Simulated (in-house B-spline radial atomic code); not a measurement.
# Np⁵⁺: excited configurations

How much energy does it take to promote electrons of Np⁵⁺ to other shells? Each configuration is solved by itself and compared with the reference.

The numbers are computed with in-house B-spline radial atomic code version 1 (Dirac-Hartree-Fock, average of configuration, Fermi nucleus, basis-set limit), except any that are marked as measured or tabulated.

## 1. The atom as given

```
element       : neptunium (Z = 93)
charge        : +5
electrons     : 88
configuration : [Rn] 5f2
Hamiltonian   : Dirac-Coulomb
nucleus       : Fermi, rms radius 5.744 fm
```

The outer shells:

[Rn] 5f2
```
[Rn] core
5f [↑ ][↑ ][  ][  ][  ][  ][  ]
```

The boxes draw the filling by Hund's rule, which heavy ions in jj coupling don't follow; these runs average over all states of the configuration.

The run's settings:

```ini
Z = 93
electrons = 88.0
configuration = [Rn] 5f2
hamiltonian = dirac
method = hf
spin_polarised = False
nucleus = fermi
rms_radius = 5.743554869145866
mass_number = 237
atomic_mass = 237.04817164
speed_of_light = 137.035999084
```

The reference is known from an earlier run: -28842.735298 hartree in all. Up to eight levels, counted from the top:

```tsv
orbital	occupation	energy (eV)	<r> (bohr)
5p3/2	4	-286.78	0.7555
5d3/2	4	-180.85	0.8412
5d5/2	6	-171.61	0.8676
6s1/2	2	-112.53	1.409
6p1/2	2	-88.513	1.527
6p3/2	4	-76.214	1.699
5f5/2	0.857143	-64.881	1.195
5f7/2	1.14286	-63.824	1.215
```

## 2. [Xe] 4f14 5d9 5f2 6s2 6p6 9p1

The run's settings:

```ini
Z = 93
electrons = 88.0
configuration = [Xe] 4f14 5d9 5f2 6s2 6p6 9p1
hamiltonian = dirac
method = hf
spin_polarised = False
nucleus = fermi
rms_radius = 5.743554869145866
mass_number = 237
atomic_mass = 237.04817164
speed_of_light = 137.035999084
```

## 3. [Rn] 5f1 9d1

Settings: those of step 2 with these lines changed.

```diff
@@ -2,3 +2,3 @@
 electrons = 88.0
-configuration = [Xe] 4f14 5d9 5f2 6s2 6p6 9p1
+configuration = [Rn] 5f1 9d1
 hamiltonian = dirac
```

## 4. Configuration [Xe] 4f13 5d10 5f2 6s2 6p6 7d1

Settings: those of step 3 with these lines changed.

```diff
@@ -2,3 +2,3 @@
 electrons = 88.0
-configuration = [Rn] 5f1 9d1
+configuration = [Xe] 4f13 5d10 5f2 6s2 6p6 7d1
 hamiltonian = dirac
```

## 5. [Xe] 4f14 5d9 5f2 6s2 6p6 6d1

Settings: those of step 4 with these lines changed.

```diff
@@ -2,3 +2,3 @@
 electrons = 88.0
-configuration = [Xe] 4f13 5d10 5f2 6s2 6p6 7d1
+configuration = [Xe] 4f14 5d9 5f2 6s2 6p6 6d1
 hamiltonian = dirac
```

## 6. [Xe] 4f13 5d10 5f2 6s2 6p6 9p1

Settings: those of step 5 with these lines changed.

```diff
@@ -2,3 +2,3 @@
 electrons = 88.0
-configuration = [Xe] 4f14 5d9 5f2 6s2 6p6 6d1
+configuration = [Xe] 4f13 5d10 5f2 6s2 6p6 9p1
 hamiltonian = dirac
```

## 7. Configuration [Xe] 4f14 5d10 5f2 6s2 6p5 8d1

Settings: those of step 6 with these lines changed.

```diff
@@ -2,3 +2,3 @@
 electrons = 88.0
-configuration = [Xe] 4f13 5d10 5f2 6s2 6p6 9p1
+configuration = [Xe] 4f14 5d10 5f2 6s2 6p5 8d1
 hamiltonian = dirac
```

Before running: How far above the reference does each configuration lie (order and size, in eV)?

The runs gave:

| net move | configuration | energy above the reference (eV) | with Breit, QED, recoil (eV) | largest <r> (bohr) |
| --- | --- | --- | --- | --- |
| 5f → 9d | [Rn] 5f1 9d1 | 50.410 | 50.576 | 9.64 |
| 6p → 8d | [Xe] 4f14 5d10 5f2 6s2 6p5 8d1 | 62.399 | 62.302 | 6.74 |
| 5d → 6d | [Xe] 4f14 5d9 5f2 6s2 6p6 6d1 | 121.10 | 121.09 | 2.14 |
| 5d → 9p | [Xe] 4f14 5d9 5f2 6s2 6p6 9p1 | 156.93 | 156.94 | 8.21 |
| 4f → 7d | [Xe] 4f13 5d10 5f2 6s2 6p6 7d1 | 449.08 | 449.50 | 4.21 |
| 4f → 9p | [Xe] 4f13 5d10 5f2 6s2 6p6 9p1 | 461.15 | 461.58 | 8.19 |

Quantum defects of the promoted electron, δ = n − ζ/√(−2ε) with ζ = 6 and ε its orbital energy in hartree:

| promotion | δ |
| --- | --- |
| 5f → 9d | 2.679 |
| 6p → 8d | 2.682 |
| 5d → 9p | 3.292 |
| 4f → 7d | 2.753 |
| 4f → 9p | 3.299 |

At the bottom stands 5f → 9d (50.410 eV), at the top 4f → 9p (461.15 eV). 4 of them lie more than 2 % above the ionisation threshold that Koopmans' theorem gives (63.824 eV), where such states can decay by emitting an electron. Of those tabulated, the defect is largest for 9p (3.30) and least for 9d (2.68): low angular momentum penetrates the core, high angular momentum stays outside it. Two partly filled shells share a symmetry and can mix in the average, which may lower the energy, for: 5d → 6d; 4f → 7d; 4f → 9p. These are averages over configurations, without correlation, not spectroscopic levels.

Timing: 7 timed runs behind this needed 1.2 to 1.4 s of wall time each (median 1.3 s), on one thread (processor not recorded).
